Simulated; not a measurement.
# SiGeH (doublet): wave-function methods side by side at distance Si1–Ge2 = 2.372 Å, cc-pVTZ, part 2 of 2

Gaussian basis; cc-pVTZ, core rule «outside noble gas», up to 19 orbitals frozen. The steps go on from the part before.

## Step 10: CASSCF and MRCISD+Q, 9 electrons in 9 orbitals

File in.yaml:

```yaml
crystal:
  periodic: [false, false, false]
  atoms:
    - {symbol: Si, position_ang: [0.000000, 0.000000, 0.292197]}
    - {symbol: Ge, position_ang: [0.000000, 0.000000, -2.079803]}
    - {symbol: H, position_ang: [0.000000, 0.000000, 1.787607]}
basis:
  gaussian: {orbitals: cc-pVTZ}
magnetization: {spin_polarized: false, initial_magnetization: 1}
correlation: {method: fic_mrcisd_q, electrons: outside_noble_gas, active_space: {window: {electrons: 9, orbitals: 9}, shells: [{species: Ge, l: s, shell: 4}, {species: Ge, l: p, shell: 4}, {species: H, l: s, shell: 1}, {species: Si, l: s, shell: 3}, {species: Si, l: p, shell: 3}]}}
```

Command:

```bash
$ dft run in.yaml --threads 2 --pin off --events-out ev --progress --plain --max-ram 24576MiB --backend cuda --devices 0, --max-vram 18GiB
```

Standard output, cut to the lines that bear on the results:

```text
Functional definition: HF
  name "HF"
  cite "Fock, Z. Phys. 61, 126 (1930) doi:10.1007/BF01340294"
  parent pbe
[...]
1031 factors; integrals over basis functions are off by at most 1.7e-7 eV
[...]
mean field -64350.03979808 eV, -2364.8203445559 hartree, gradient 2.2e-6 eV, S^2 0.750000; 4 other end points of the search recorded, 0 dependent functions left out
reference -64350.03979808 eV, -2364.8203445559 hartree; 24, 23 occupied and 67, 68 virtual orbitals, 1031 factors
state -64352.57508223 eV, -2364.9135145300 hartree
contracted CI cycle   1: correlation 0.00000000 eV, 0.0000000000 hartree, residual 1.43e1 eV
contracted CI cycle   2: correlation -3.60190385 eV, -0.1323675250 hartree, residual 2.96e0 eV
contracted CI cycle   3: correlation -3.76123170 eV, -0.1382227155 hartree, residual 7.10e-1 eV
contracted CI cycle   4: correlation -3.76947973 eV, -0.1385258250 hartree, residual 1.77e-1 eV
contracted CI cycle   5: correlation -3.76997264 eV, -0.1385439392 hartree, residual 4.69e-2 eV
contracted CI cycle   6: correlation -3.77000660 eV, -0.1385451871 hartree, residual 1.29e-2 eV
contracted CI cycle   7: correlation -3.77000919 eV, -0.1385452823 hartree, residual 3.52e-3 eV
contracted CI cycle   8: correlation -3.77000937 eV, -0.1385452890 hartree, residual 9.91e-4 eV
state -64352.57508223 eV, -2364.9135145300 hartree; corrected -64356.68420993 eV, -2365.0645221876 hartree
Total energy: -64356.68420993 eV, -2365.0645221876 hartree
Checks for a lower state left out: starts, orbital_swaps
```

Run time: 10 s. Hardware: 1 × H100 (card shared with other runs) with 2 threads of AMD EPYC 7R13, shared host; peak host memory 0.86 GiB.

From the report: 3,960 determinants; active occupations 1.98, 1.97, 1.93, 1.86, 0.97, 0.14, 0.07, 0.06, 0.02.

## Step 11: CASSCF and NEVPT2, 9 electrons in 9 orbitals

File in.yaml:

```yaml
crystal:
  periodic: [false, false, false]
  atoms:
    - {symbol: Si, position_ang: [0.000000, 0.000000, 0.292197]}
    - {symbol: Ge, position_ang: [0.000000, 0.000000, -2.079803]}
    - {symbol: H, position_ang: [0.000000, 0.000000, 1.787607]}
basis:
  gaussian: {orbitals: cc-pVTZ}
magnetization: {spin_polarized: false, initial_magnetization: 1}
correlation: {method: sc_nevpt2, electrons: outside_noble_gas, active_space: {window: {electrons: 9, orbitals: 9}, shells: [{species: Ge, l: s, shell: 4}, {species: Ge, l: p, shell: 4}, {species: H, l: s, shell: 1}, {species: Si, l: s, shell: 3}, {species: Si, l: p, shell: 3}]}}
```

Command:

```bash
$ dft run in.yaml --threads 1 --pin off --events-out ev --progress --plain --max-ram 4096MiB --backend cpu
```

Standard output:

```text
Functional definition: HF
  name "HF"
  cite "Fock, Z. Phys. 61, 126 (1930) doi:10.1007/BF01340294"
  parent pbe
  exchange = exact_x
  correlation = 0
1031 factors; integrals over basis functions are off by at most 1.7e-7 eV
mean field evaluation 1: about -64349.5661 eV, gradient 7.6e0 eV
mean field evaluation 2: about -64349.5676 eV, gradient 7.6e0 eV
mean field evaluation 4: about -64350.0027 eV, gradient 2.6e0 eV
mean field evaluation 8: about -64350.0374 eV, gradient 1.5e-1 eV
mean field evaluation 16: about -64350.0380 eV, gradient 1.4e-1 eV
mean field evaluation 32: about -64349.9914 eV, gradient 4.7e-1 eV
mean field -64350.03979808 eV, -2364.8203445559 hartree, gradient 2.2e-6 eV, S^2 0.750000; 4 other end points of the search recorded, 0 dependent functions left out
reference -64350.03979808 eV, -2364.8203445559 hartree; 24, 23 occupied and 67, 68 virtual orbitals, 1031 factors
state -64352.57508223 eV, -2364.9135145300 hartree
state -64352.57508223 eV, -2364.9135145300 hartree; corrected -64355.74052131 eV, -2365.0298422706 hartree
Total energy: -64355.74052131 eV, -2365.0298422706 hartree
Checks for a lower state left out: starts, orbital_swaps
```

Run time: 12 s. Hardware: 1 thread of AMD EPYC 7R13, shared host; peak memory 0.27 GiB.

From the report: 3,960 determinants; active occupations 1.98, 1.97, 1.93, 1.86, 0.97, 0.14, 0.07, 0.06, 0.02.

## Step 12: Natural occupations

Natural occupations of the CASSCF valence state about the gap (report; correlated orbitals 1 to 9): 1.980, 1.971, 1.925, 1.862, 0.972, 0.143, 0.071, 0.059, 0.017. The count of effectively unpaired electrons, Σ n²(2 − n)², is 1.19; a single determinant of this spin has 1.

## Step 13: The ladder

No level here is safe as a reference; RCCSDT(Q) serves as a yardstick only. Rows without a time are mean-field rows or come out of runs for another level: lower rungs of the coupled-cluster runs, CASSCF and MRCISD of the multireference runs, or the Hartree-Fock search.

Differences are taken before rounding.

```csv
method,energy from the lowest ROHF (meV),from RCCSDT(Q) (meV),time
ROHF,0.0,+6685.9,
UHF,-557.8,+6128.1,
RMP2,-5467.7,+1218.2,
UMP2,-4928.2,+1757.7,
RCCSD,-6160.5,+525.4,
UCCSD,-6130.8,+555.1,
RCCSD(T),-6597.6,+88.3,38 s
UCCSD(T),-6522.3,+163.6,66 s
BCCD(T),-6594.8,+91.1,35 s
RCCSDT,-6637.0,+48.9,
UCCSDT,-6631.3,+54.6,
RCCSDT(Q),-6685.9,0,20 s (GPU)
UCCSDT(Q),-6689.0,-3.1,33 s (GPU)
CASSCF pair,-667.1,+6018.7,
NEVPT2 pair,-5482.1,+1203.8,11 s (GPU)
MRCISD pair,-5786.9,+899.0,
MRCISD+Q pair,-6501.0,+184.9,11 s (GPU)
CASSCF valence,-2535.3,+4150.6,
NEVPT2 valence,-5700.7,+985.2,12 s
MRCISD valence,-6305.3,+380.6,
MRCISD+Q valence,-6644.4,+41.5,10 s (GPU)
```

Some runs used a GPU and others CPU threads alone; cost is compared among the CPU runs only.

Among the levels timed on like hardware, those that no quicker one beats, quickest first: NEVPT2 valence (12 s, +985.2 meV); BCCD(T) (35 s, +91.1 meV); RCCSD(T) (38 s, +88.3 meV).

## Step 14: Results

What follows sums up all 2 parts.

| quantity | value |
| --- | --- |
| RCCSDT(Q) from the ROHF energy | -6.6859 eV |
| RMP2 from RCCSDT(Q) | +1218.2 meV |
| UMP2 from RCCSDT(Q) | +1757.7 meV |
| RCCSD from RCCSDT(Q) | +525.4 meV |
| RCCSD(T) from RCCSDT(Q) | +88.3 meV |
| UCCSD(T) from RCCSDT(Q) | +163.6 meV |
| UCCSDT(Q) from RCCSDT(Q) | -3.1 meV |
| NEVPT2 pair from RCCSDT(Q) | +1203.8 meV |
| MRCISD+Q pair from RCCSDT(Q) | +184.9 meV |
| NEVPT2 valence from RCCSDT(Q) | +985.2 meV |
| T1 diagnostic | 0.027 |
| effectively unpaired electrons | 1.19 |

**Reading.** RCCSD(T) lands +88.3 meV from the yardstick (1.3 % of the correlation energy). CCSD(T) misses by +88.3 meV on the restricted determinant and by +163.6 meV on the unrestricted one; the two need not hold the same state or core. One determinant dominates. Warnings: spin contamination.
